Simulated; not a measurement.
# TiO: tests of the settings

Aim, for TiO: see how the k-point mesh on the displaced cell moves the results.

Method: DFT r2SCAN, scalar-relativistic, plane waves, PAW.

2 further runs of the same task are left out: 1 for a broken database entry, 1 set aside as unsound or not needed. Runs told in other sessions of the task aren't counted.

### 1 The system as given

Symmetry: P-6m2, No. 187, hexagonal system. The conventional cell has a = 3.031 Å, b = 3.031 Å, c = 3.238 Å, α = 90.00°, β = 90.00°, γ = 120.00°. Around Ti (site symmetry -6m2) lie 6 O at 2.38 Å. O (site symmetry -6m2) is surrounded by 6 Ti at 2.38 Å.

As a file:

```
Ti O
1.0
     3.03100    0.00000    0.00000
    -1.51550    2.62492    0.00000
     0.00000    0.00000    3.23770
Ti O
1 1
Direct
  0.66667 0.33333 0.00000
  0.00000 0.00000 0.50000
```

The structure comes from the Crystallography Open Database; it is used as listed.

### 2 The base input

The input, input.yaml:

```yaml
crystal:
  lattice:
    - [3.0309987015, 0.0, 0.0]
    - [-1.5154993507, 2.6249218743, 0.0]
    - [0.0, 0.0, 3.2377]
  atoms:
    - { symbol: Ti, position: [0.6666666667, 0.3333333333, 0.0] }
    - { symbol: O, position: [0.0, 0.0, 0.5] }
basis:
  ecutwfc: 500
kpoints:
  mp_grid: { grid: [12, 12, 12] }
hamiltonian:
  xc: r2scan
scf:
  occupations: { method: gaussian, width: 0.01 }
output:
  forces: true
  stress: true
  eigenvalues: true
  populations: true
```

Its results, from an earlier run: -1537.3326 eV/atom at zero smearing, pressure -39.62 GPa, largest force 0.000 eV/Å, gap on the mesh 0.17 eV, in 8 SCF cycles and 8.6 s.

The runs on the displaced cell use a copy made earlier, with the atoms moved and the axes strained (about 1 %) at random, so that forces and shear stress do not vanish.

### 3 K-point mesh on the displaced cell: 1×1×1

The input, input.yaml:

```yaml
crystal:
  lattice:
    - [3.0543329017, -0.0506268666, 0.0118645954]
    - [-1.5710106034, 2.6498467261, -0.0139353822]
    - [0.0126737107, -0.0098713744, 3.2778685779]
  atoms:
    - { symbol: Ti, position: [0.6620042567, 0.2992635663, -0.0324780062] }
    - { symbol: O, position: [-0.0537248611, -0.0316539179, 0.4519320131] }
basis:
  ecutwfc: 500
kpoints:
  mp_grid: { grid: [1, 1, 1] }
hamiltonian:
  xc: r2scan
scf:
  occupations: { method: gaussian, width: 0.01 }
output:
  forces: true
  stress: true
  eigenvalues: true
```

The run is started by

```
> dft run input.yaml --threads 1 --pin off --max-ram 2560MiB --backend cpu --events-out ev --progress --plain --runs-dir out
```

Log:

```text
Warning: RAYON_NUM_THREADS=1 ignored (pool sized by the plan → 1); use --threads N
Engine: dft, x86_64-unknown-linux-gnu
Pseudopotentials: kind: paw
Pseudopotential: Ti, paw, valence charge 12, recommended cutoff 500 eV (meta_gga), Ti.paw
Pseudopotential: O, paw, valence charge 6, recommended cutoff 500 eV (meta_gga), O.paw
Functional definition: r2SCAN
  parameter k0 = 0.174
  parameter k1 = 0.065
  parameter a1 = 4.9479
  exchange = r2scan_x(k0 = k0, k1 = k1, a1 = a1)
  correlation = r2scan_c
Crystal: 2 atoms, lattice volume = 26.268 Å³
Basis set: ecut = 500 eV, 667 PW (Γ), exchange–correlation on 96×96×96 points (64 copies of the dense FFT grid, shifted against one another)
Bands: 13, of which v1, the nominal top of the filled ones, is band 9 counted from 1 (8 counted from 0)
Symmetry: 1 space group operations
Space group: P1 (ITA 1), of the structure as read, at distance tolerance 3.0e-5 Å
k-points: 1
Non-local potential: Ti, projectors of the file, l = 0: 3, l = 1: 2, l = 2: 3, l = 3: 1
Non-local potential: O, projectors of the file, l = 0: 2, l = 1: 2, l = 2: 1
PAW form: soft (Blöchl's): semilocal exchange-correlation on the pseudo side does not see the compensation charge
PAW frozen core: Ti, regenerated for the run's functional (the file was generated under x = pbe(κ = 0.804, μ = 0.2195149727645171), c = pbe(β = 0.06672455060314922))
PAW frozen core: O, regenerated for the run's functional (the file was generated under x = pbe(κ = 0.804, μ = 0.2195149727645171), c = pbe(β = 0.06672455060314922))
PAW one-centre angular grid: Ti, 590 points (default); XC on 160 Gauss nodes
PAW one-centre angular grid: O, 302 points (default); XC on 160 Gauss nodes
Initial density: superposition of atomic densities (neutral atoms: chi_scale 0, normalization atom), corrected by the library's trained network
Initial wavefunctions: pseudopotential atomic-orbital guess
Functional: x = r2scan, c = r2scan; τ floored in thin density (d = 2e-4 eV/Å³)
SCF iter   1: F=—  HF=-3071.289197 eV  |F-HF|=—  |Δ(HF+E_count)|=         —  Δρ=1.25e-1  dr2=3.89e0  dr2_τ=4.31e-1  ethr=1.77e-3  ⟨swp⟩=6.0  Hψ=62  notcnv=0
preconditioner: auto → none  [insulator: Δε(μ)=2.925 eV  Ē_g=8.612 eV  σ=0.010 eV  W_gap=1.00  n_scr=8 (ndim 8)  ℏωp=22.9 eV  f_vac=0.000  D(μ)=0.00/eV (n_scr^D=0)  ε∞_Penn≈8.1]
SCF iter   2: F=—  HF=-3074.042351 eV  |F-HF|=—  |Δ(HF+E_count)|=    2.75e0  Δρ=3.61e-1  dr2=4.23e1  dr2_τ=2.63e0  ethr=1.77e-3  ⟨swp⟩=3.0  Hψ=38  notcnv=0  recentre
SCF iter   3: F=—  HF=-3071.037838 eV  |F-HF|=—  |Δ(HF+E_count)|=    3.00e0  Δρ=8.69e-2  dr2=1.86e0  dr2_τ=6.68e-2  ethr=1.77e-3  ⟨swp⟩=3.0  Hψ=38  notcnv=0
SCF iter   4: F=—  HF=-3070.817432 eV  |F-HF|=—  |Δ(HF+E_count)|=   2.20e-1  Δρ=4.21e-2  dr2=3.01e-1  dr2_τ=2.01e-2  ethr=1.77e-3  ⟨swp⟩=2.0  Hψ=25  notcnv=0
SCF iter   5: F=—  HF=-3070.990101 eV  |F-HF|=—  |Δ(HF+E_count)|=   1.73e-1  Δρ=7.15e-2  dr2=1.74e0  dr2_τ=7.34e-2  ethr=1.67e-3  ⟨swp⟩=2.0  Hψ=25  notcnv=0  recentre
SCF iter   6: F=—  HF=-3070.810188 eV  |F-HF|=—  |Δ(HF+E_count)|=   1.80e-1  Δρ=2.13e-2  dr2=1.43e-1  dr2_τ=9.65e-3  ethr=1.67e-3  ⟨swp⟩=2.0  Hψ=25  notcnv=0
SCF iter   7: F=—  HF=-3070.807039 eV  |F-HF|=—  |Δ(HF+E_count)|=   3.15e-3  Δρ=1.74e-2  dr2=1.09e-1  dr2_τ=2.13e-3  ethr=7.93e-4  ⟨swp⟩=1.0  Hψ=13  notcnv=0
SCF iter   8: F=—  HF=-3070.794405 eV  |F-HF|=—  |Δ(HF+E_count)|=   1.26e-2  Δρ=5.17e-3  dr2=9.87e-3  dr2_τ=1.21e-4  ethr=6.05e-4  ⟨swp⟩=2.0  Hψ=17  notcnv=0
SCF iter   9: F=—  HF=-3070.793184 eV  |F-HF|=—  |Δ(HF+E_count)|=   1.22e-3  Δρ=1.33e-3  dr2=6.53e-4  dr2_τ=1.35e-5  ethr=5.49e-5  ⟨swp⟩=2.0  Hψ=17  notcnv=0
SCF iter  10: F=—  HF=-3070.793107 eV  |F-HF|=—  |Δ(HF+E_count)|=   7.70e-5  Δρ=1.54e-4  dr2=7.24e-6  dr2_τ=6.71e-7  ethr=3.63e-6  ⟨swp⟩=2.0  Hψ=17  notcnv=0
SCF iter  11: F=—  HF=-3070.793099 eV  |F-HF|=—  |Δ(HF+E_count)|=   7.92e-6  Δρ=3.51e-5  dr2=3.75e-7  dr2_τ=1.21e-8  ethr=4.02e-8  ⟨swp⟩=1.0  Hψ=13  notcnv=0
SCF iter  12: F=-3070.793099 eV  HF=-3070.793099 eV  |F-HF|=6.02e-9  |Δ(HF+E_count)|=   5.58e-8  Δρ=5.58e-6  dr2=7.70e-9  dr2_τ=3.57e-10  ethr=5.56e-10  ⟨swp⟩=4.0  Hψ=36  notcnv=0
SCF 1 converged in 12 iterations: F = -3070.793099 eV  dr2 = 7.70e-9
SCF converged after 12 iterations
Free energy (F): -3070.793099 eV
Harris-Foulkes:  -3070.793099 eV  (|F-HF|=6.02e-9)
Internal energy: -3070.793099 eV  (E = F + TS)
E sigma→0 (E₀):  -3070.793099 eV
Fermi energy:    10.579876 eV
--- Per-component energies (eV) ---
  E_band       = -192.387478
  E_kinetic    = 447.930070
  E_local      = -1128.759738  (includes V_loc(G=0)·N_el)
  E_nonlocal   = 54.262789
  E_hartree    = 435.444766
  E_xc         = -164.930969
  E_vxc        = -236.871444  (∫ρ·V_xc dr)
  E_paw        = -1216.416966  (= ΣΔE_a)
  E_vpaw       = -216.136822  (= ΣTr[D̂ρ^β])
  E_aug_tail   = 0.001165  (compensation charges beyond the density's cutoff)
  E_vtau       = 16.294793  (kinetic-family band-sum trace: ∫τ·v_τ [+ j·A + Jᵃ·Aᵃ] dr)
  E_ewald      = -1498.038818
  E_core_change = -0.285398  (= ΣΔE_core)
  E_smearing   = -0.000000  (= −TS)
  E_closure    = 0.000000  (closes the sum)
  Σ components = -3070.793099   (vs F -3070.793099, Δ=0.00e0)
--- Forces (eV/Å), atoms counted from 1 ---
  atom   1  Ti    -1.47875885    -0.09225529     0.61759207
  atom   2  O      1.47867900     0.09218712    -0.61755946
  max |Σ_I F_I| component: 7.98e-5 eV/Å
--- Stress (GPa, compression-positive) ---
       -7.973727      14.447229      -0.031572
       14.447230      -3.327009      -0.290156
       -0.031612      -0.290180     -20.768882
  P = ⅓ Tr σ = -10.6899 GPa (-106.899 kbar)
--- Band table (eV) ---
  k-point 0: bands = ["-49.0387", "-24.1152", "-24.0858", "-23.9151", "-8.4111", "7.9119", "8.0419", "8.2059", "9.2125", "11.9472", "12.5034", "12.8758", "13.3576"]
```

It took 2.9 s on 1 thread of Intel Xeon Platinum 8488C (Sapphire Rapids), shared host; peak memory 0.35 GiB.

Result: -1535.3965 eV/atom at zero smearing, pressure -10.69 GPa, largest force 1.605 eV/Å and a gap of 2.73 eV on the mesh.

### 4 K-point mesh on the displaced cell set to 4×4×2

input.yaml, as its differences from that of step 3:

```diff
@@ -11,3 +11,3 @@
 kpoints:
-  mp_grid: { grid: [1, 1, 1] }
+  mp_grid: { grid: [4, 4, 2] }
 hamiltonian:
```

The run is started by

```
> dft run input.yaml --threads 1 --pin off --max-ram 2560MiB --backend cpu --events-out ev --progress --plain --runs-dir out
```

Log:

```text
Warning: RAYON_NUM_THREADS=1 ignored (pool sized by the plan → 1); use --threads N
[... 10 set-up lines as earlier in the session ...]
Crystal: 2 atoms, lattice volume = 26.268 Å³
Basis set: ecut = 500 eV, 667 PW (Γ), exchange–correlation on 96×96×96 points (64 copies of the dense FFT grid, shifted against one another)
Bands: 13, of which v1, the nominal top of the filled ones, is band 9 counted from 1 (8 counted from 0)
[... 2 set-up lines as earlier in the session ...]
k-points: 20 of 32 (time reversal used)
[... 10 set-up lines as earlier in the session ...]
SCF iter   1: F=—  HF=-3074.379107 eV  |F-HF|=—  |Δ(HF+E_count)|=         —  Δρ=2.87e-2  dr2=2.59e-1  dr2_τ=7.13e-2  ethr=1.77e-3  ⟨swp⟩=4.5  Hψ=1196  notcnv=0
preconditioner: auto → none  [insulator: Δε(μ)=0.572 eV  Ē_g=9.347 eV  σ=0.010 eV  W_gap=1.00  n_scr=8 (ndim 8)  ℏωp=22.9 eV  f_vac=0.000  D(μ)=0.00/eV (n_scr^D=0)  ε∞_Penn≈7.0]
SCF iter   2: F=—  HF=-3074.478217 eV  |F-HF|=—  |Δ(HF+E_count)|=   9.91e-2  Δρ=3.65e-2  dr2=3.41e-1  dr2_τ=3.99e-2  ethr=1.44e-3  ⟨swp⟩=2.9  Hψ=652  notcnv=0
SCF iter   3: F=—  HF=-3074.414781 eV  |F-HF|=—  |Δ(HF+E_count)|=   6.34e-2  Δρ=6.12e-3  dr2=4.92e-3  dr2_τ=6.23e-4  ethr=1.44e-3  ⟨swp⟩=2.0  Hψ=500  notcnv=0
SCF iter   4: F=—  HF=-3074.417127 eV  |F-HF|=—  |Δ(HF+E_count)|=   2.35e-3  Δρ=3.01e-3  dr2=1.20e-3  dr2_τ=2.40e-4  ethr=2.73e-5  ⟨swp⟩=2.6  Hψ=421  notcnv=0
SCF iter   5: F=—  HF=-3074.417486 eV  |F-HF|=—  |Δ(HF+E_count)|=   3.59e-4  Δρ=4.77e-4  dr2=7.97e-5  dr2_τ=3.55e-6  ethr=6.69e-6  ⟨swp⟩=2.1  Hψ=421  notcnv=0
SCF iter   6: F=—  HF=-3074.417476 eV  |F-HF|=—  |Δ(HF+E_count)|=   9.34e-6  Δρ=1.64e-4  dr2=7.02e-6  dr2_τ=4.25e-7  ethr=4.43e-7  ⟨swp⟩=2.0  Hψ=337  notcnv=0
SCF iter   7: F=—  HF=-3074.417476 eV  |F-HF|=—  |Δ(HF+E_count)|=   3.86e-7  Δρ=5.70e-5  dr2=9.43e-7  dr2_τ=3.10e-8  ethr=3.90e-8  ⟨swp⟩=1.9  Hψ=310  notcnv=0
SCF iter   8: F=-3074.417476 eV  HF=-3074.417476 eV  |F-HF|=1.51e-9  |Δ(HF+E_count)|=   8.99e-8  Δρ=5.82e-6  dr2=4.89e-9  dr2_τ=7.00e-10  ethr=5.56e-10  ⟨swp⟩=3.0  Hψ=899  notcnv=0
SCF 1 converged in 8 iterations: F = -3074.417476 eV  dr2 = 4.89e-9
SCF converged after 8 iterations
Free energy (F): -3074.417476 eV
Harris-Foulkes:  -3074.417476 eV  (|F-HF|=1.51e-9)
Internal energy: -3074.417476 eV  (E = F + TS)
E sigma→0 (E₀):  -3074.417476 eV
Fermi energy:    11.321654 eV
--- Per-component energies (eV) ---
  E_band       = -201.835988
  E_kinetic    = 439.881884
  E_local      = -1120.404699  (includes V_loc(G=0)·N_el)
  E_nonlocal   = 54.667253
  E_hartree    = 429.201811
  E_xc         = -164.303195
  E_vxc        = -235.603209  (∫ρ·V_xc dr)
  E_paw        = -1215.137390  (= ΣΔE_a)
  E_vpaw       = -214.695418  (= ΣTr[D̂ρ^β])
  E_aug_tail   = 0.001077  (compensation charges beyond the density's cutoff)
  E_vtau       = 15.914275  (kinetic-family band-sum trace: ∫τ·v_τ [+ j·A + Jᵃ·Aᵃ] dr)
  E_ewald      = -1498.038818
  E_core_change = -0.285398  (= ΣΔE_core)
  E_smearing   = -0.000000  (= −TS)
  E_closure    = -0.000000  (closes the sum)
  Σ components = -3074.417476   (vs F -3074.417476, Δ=0.00e0)
--- Forces (eV/Å), atoms counted from 1 ---
  atom   1  Ti    -0.36818587     0.00163466     0.10830474
  atom   2  O      0.36817470    -0.00164156    -0.10838873
  max |Σ_I F_I| component: 8.40e-5 eV/Å
--- Stress (GPa, compression-positive) ---
      -30.147971       6.934180       0.342464
        6.934183     -29.746188       0.083021
        0.342470       0.083020     -58.146427
  P = ⅓ Tr σ = -39.3469 GPa (-393.469 kbar)
--- Band table (eV; the first three rows and the last of 20) ---
  k-point 0: bands = ["-49.0328", "-24.2479", "-23.9860", "-23.9173", "-9.1842", "6.8553", "7.5093", "7.7124", "9.0441", "11.8968", "12.4660", "12.8467", "13.0489"]
  k-point 1: bands = ["-49.0233", "-24.3849", "-23.9760", "-23.9095", "-8.7303", "4.0245", "7.4620", "8.1833", "11.0610", "11.5823", "11.8623", "12.9842", "13.6029"]
  k-point 2: bands = ["-49.0085", "-24.2245", "-24.1200", "-24.0040", "-8.8313", "5.8693", "6.6017", "7.5246", "9.9522", "12.0154", "12.8316", "12.9449", "13.4310"]
  k-point 19: bands = ["-48.9818", "-24.3101", "-24.2826", "-23.9745", "-8.5161", "5.4523", "5.4774", "7.2178", "10.1982", "12.5904", "13.1857", "13.5993", "13.9046"]
```

Run time: 2.5 s. Hardware: 1 thread of Intel Xeon Platinum 8488C (Sapphire Rapids), shared host; peak memory 0.37 GiB.

Read-out: -1537.2087 eV/atom at zero smearing, pressure -39.35 GPa, largest force 0.384 eV/Å and a gap of 0.52 eV on the mesh.

### 5 K-point mesh on the displaced cell set to 4×4×4

input.yaml, as its differences from that of step 4:

```diff
@@ -11,3 +11,3 @@
 kpoints:
-  mp_grid: { grid: [4, 4, 2] }
+  mp_grid: { grid: [4, 4, 4] }
 hamiltonian:
```

The run is started by

```
> dft run input.yaml --threads 1 --pin off --max-ram 2560MiB --backend cpu --events-out ev --progress --plain --runs-dir out
```

Log:

```text
Warning: RAYON_NUM_THREADS=1 ignored (pool sized by the plan → 1); use --threads N
[... 10 set-up lines as earlier in the session ...]
Crystal: 2 atoms, lattice volume = 26.268 Å³
Basis set: ecut = 500 eV, 667 PW (Γ), exchange–correlation on 96×96×96 points (64 copies of the dense FFT grid, shifted against one another)
Bands: 13, of which v1, the nominal top of the filled ones, is band 9 counted from 1 (8 counted from 0)
[... 2 set-up lines as earlier in the session ...]
k-points: 36 of 64 (time reversal used)
[... 10 set-up lines as earlier in the session ...]
SCF iter   1: F=—  HF=-3074.380527 eV  |F-HF|=—  |Δ(HF+E_count)|=         —  Δρ=2.63e-2  dr2=2.16e-1  dr2_τ=6.61e-2  ethr=1.77e-3  ⟨swp⟩=4.4  Hψ=2159  notcnv=0
preconditioner: auto → none  [insulator: Δε(μ)=0.572 eV  Ē_g=9.331 eV  σ=0.010 eV  W_gap=1.00  n_scr=8 (ndim 8)  ℏωp=22.9 eV  f_vac=0.000  D(μ)=0.00/eV (n_scr^D=0)  ε∞_Penn≈7.0]
SCF iter   2: F=—  HF=-3074.478705 eV  |F-HF|=—  |Δ(HF+E_count)|=   9.82e-2  Δρ=3.36e-2  dr2=2.89e-1  dr2_τ=3.37e-2  ethr=1.20e-3  ⟨swp⟩=2.8  Hψ=1175  notcnv=0
SCF iter   3: F=—  HF=-3074.425453 eV  |F-HF|=—  |Δ(HF+E_count)|=   5.33e-2  Δρ=5.83e-3  dr2=4.62e-3  dr2_τ=5.87e-4  ethr=1.20e-3  ⟨swp⟩=2.0  Hψ=900  notcnv=0
SCF iter   4: F=—  HF=-3074.427813 eV  |F-HF|=—  |Δ(HF+E_count)|=   2.36e-3  Δρ=2.88e-3  dr2=1.11e-3  dr2_τ=2.23e-4  ethr=2.57e-5  ⟨swp⟩=2.4  Hψ=742  notcnv=0
SCF iter   5: F=—  HF=-3074.428175 eV  |F-HF|=—  |Δ(HF+E_count)|=   3.62e-4  Δρ=4.86e-4  dr2=8.50e-5  dr2_τ=3.85e-6  ethr=6.17e-6  ⟨swp⟩=2.1  Hψ=752  notcnv=0
SCF iter   6: F=—  HF=-3074.428164 eV  |F-HF|=—  |Δ(HF+E_count)|=   1.11e-5  Δρ=2.33e-4  dr2=1.71e-5  dr2_τ=9.52e-7  ethr=4.72e-7  ⟨swp⟩=2.0  Hψ=619  notcnv=0
SCF iter   7: F=—  HF=-3074.428162 eV  |F-HF|=—  |Δ(HF+E_count)|=   1.99e-6  Δρ=1.01e-4  dr2=3.30e-6  dr2_τ=8.15e-8  ethr=9.51e-8  ⟨swp⟩=1.0  Hψ=469  notcnv=0
SCF iter   8: F=-3074.428162 eV  HF=-3074.428162 eV  |F-HF|=2.73e-8  |Δ(HF+E_count)|=   4.61e-7  Δρ=1.16e-5  dr2=3.99e-8  dr2_τ=7.09e-10  ethr=5.56e-10  ⟨swp⟩=3.0  Hψ=1696  notcnv=0
SCF 1 converged in 8 iterations: F = -3074.428162 eV  dr2 = 3.99e-8
SCF converged after 8 iterations
Free energy (F): -3074.428162 eV
Harris-Foulkes:  -3074.428162 eV  (|F-HF|=2.73e-8)
Internal energy: -3074.428162 eV  (E = F + TS)
E sigma→0 (E₀):  -3074.428162 eV
Fermi energy:    11.346188 eV
--- Per-component energies (eV) ---
  E_band       = -201.666269
  E_kinetic    = 439.892596
  E_local      = -1120.698160  (includes V_loc(G=0)·N_el)
  E_nonlocal   = 54.761452
  E_hartree    = 429.410115
  E_xc         = -164.290413
  E_vxc        = -235.584584  (∫ρ·V_xc dr)
  E_paw        = -1215.180611  (= ΣΔE_a)
  E_vpaw       = -214.770235  (= ΣTr[D̂ρ^β])
  E_aug_tail   = 0.001076  (compensation charges beyond the density's cutoff)
  E_vtau       = 15.912352  (kinetic-family band-sum trace: ∫τ·v_τ [+ j·A + Jᵃ·Aᵃ] dr)
  E_ewald      = -1498.038818
  E_core_change = -0.285398  (= ΣΔE_core)
  E_smearing   = -0.000000  (= −TS)
  E_closure    = 0.000000  (closes the sum)
  Σ components = -3074.428162   (vs F -3074.428162, Δ=0.00e0)
--- Forces (eV/Å), atoms counted from 1 ---
  atom   1  Ti    -0.37826115    -0.02046227     0.07832978
  atom   2  O      0.37825217     0.02045145    -0.07840363
  max |Σ_I F_I| component: 7.38e-5 eV/Å
--- Stress (GPa, compression-positive) ---
      -31.539136       7.660921       0.363938
        7.660921     -30.322058       0.077150
        0.363944       0.077150     -55.864062
  P = ⅓ Tr σ = -39.2418 GPa (-392.418 kbar)
--- Band table (eV; the first three rows and the last of 36) ---
  k-point 0: bands = ["-48.9900", "-24.1977", "-23.9444", "-23.8884", "-9.2142", "6.8294", "7.4854", "7.6902", "9.0657", "11.9146", "12.4783", "12.8653", "13.0873"]
  k-point 1: bands = ["-48.9853", "-24.2671", "-23.9393", "-23.8845", "-8.9926", "5.0874", "7.4776", "7.9079", "10.4482", "11.6379", "12.1907", "13.1946", "13.4801"]
  k-point 2: bands = ["-48.9806", "-24.3354", "-23.9342", "-23.8805", "-8.7606", "4.0109", "7.4368", "8.1539", "11.0853", "11.6070", "11.8921", "13.0063", "13.6323"]
  k-point 35: bands = ["-48.9390", "-24.2602", "-24.2415", "-23.9456", "-8.5484", "5.4318", "5.4567", "7.1944", "10.2168", "12.6195", "13.2308", "13.6298", "13.9225"]
```

It took 3.3 s on 1 thread of Intel Xeon Platinum 8488C (Sapphire Rapids), shared host; peak memory 0.39 GiB.

Result: -1537.2141 eV/atom at zero smearing, pressure -39.24 GPa, largest force 0.387 eV/Å and a gap of 0.52 eV on the mesh.

### 6 K-point mesh on the displaced cell set to 6×6×4

input.yaml, as its differences from that of step 5:

```diff
@@ -11,3 +11,3 @@
 kpoints:
-  mp_grid: { grid: [4, 4, 4] }
+  mp_grid: { grid: [6, 6, 4] }
 hamiltonian:
```

The run is started by

```
> dft run input.yaml --threads 1 --pin off --max-ram 2560MiB --backend cpu --events-out ev --progress --plain --runs-dir out
```

Log:

```text
[... 36 lines left out ...]
SCF 1 converged in 8 iterations: F = -3074.470510 eV  dr2 = 4.25e-9
SCF converged after 8 iterations
Free energy (F): -3074.470510 eV
Harris-Foulkes:  -3074.470510 eV  (|F-HF|=1.34e-9)
Internal energy: -3074.470510 eV  (E = F + TS)
E sigma→0 (E₀):  -3074.470510 eV
Fermi energy:    11.489852 eV
--- Per-component energies (eV) ---
  E_band       = -201.737412
  E_kinetic    = 439.848276
  E_local      = -1120.653078  (includes V_loc(G=0)·N_el)
  E_nonlocal   = 54.722034
  E_hartree    = 429.387052
  E_xc         = -164.294503
  E_vxc        = -235.604351  (∫ρ·V_xc dr)
  E_paw        = -1215.157150  (= ΣΔE_a)
  E_vpaw       = -214.745329  (= ΣTr[D̂ρ^β])
  E_aug_tail   = 0.001076  (compensation charges beyond the density's cutoff)
  E_vtau       = 15.920187  (kinetic-family band-sum trace: ∫τ·v_τ [+ j·A + Jᵃ·Aᵃ] dr)
  E_ewald      = -1498.038818
  E_core_change = -0.285398  (= ΣΔE_core)
  E_smearing   = -0.000000  (= −TS)
  E_closure    = -0.000000  (closes the sum)
  Σ components = -3074.470510   (vs F -3074.470510, Δ=0.00e0)
--- Forces (eV/Å), atoms counted from 1 ---
  atom   1  Ti    -0.36715259    -0.01664596     0.05161327
  atom   2  O      0.36714793     0.01663681    -0.05167226
  max |Σ_I F_I| component: 5.90e-5 eV/Å
--- Stress (GPa, compression-positive) ---
      -32.686182       7.421643       0.367966
        7.421642     -31.446918       0.070294
        0.367971       0.070294     -54.455464
  P = ⅓ Tr σ = -39.5295 GPa (-395.295 kbar)
--- Band table (eV; the first three rows and the last of 76) ---
  k-point 0: bands = ["-48.9953", "-24.1994", "-23.9482", "-23.8966", "-9.2119", "6.8377", "7.4855", "7.6897", "9.0616", "11.9125", "12.4732", "12.8605", "13.0857"]
  k-point 1: bands = ["-48.9905", "-24.2687", "-23.9431", "-23.8927", "-8.9902", "5.0913", "7.4782", "7.9078", "10.4463", "11.6355", "12.1844", "13.1910", "13.4778"]
  k-point 2: bands = ["-48.9858", "-24.3370", "-23.9381", "-23.8888", "-8.7581", "4.0138", "7.4376", "8.1545", "11.0816", "11.6035", "11.8880", "13.0025", "13.6302"]
  k-point 75: bands = ["-48.9441", "-24.2619", "-24.2453", "-23.9541", "-8.5453", "5.4350", "5.4570", "7.1941", "10.2145", "12.6185", "13.2305", "13.6220", "13.9184"]
```

Run time: 5 s. Hardware: 1 thread of Intel Xeon Platinum 8488C (Sapphire Rapids), shared host; peak memory 0.42 GiB.

Result: -1537.2353 eV/atom at zero smearing, pressure -39.53 GPa, largest force 0.371 eV/Å and a gap of 0.23 eV on the mesh.

(Part 1 of 2 ends here.)
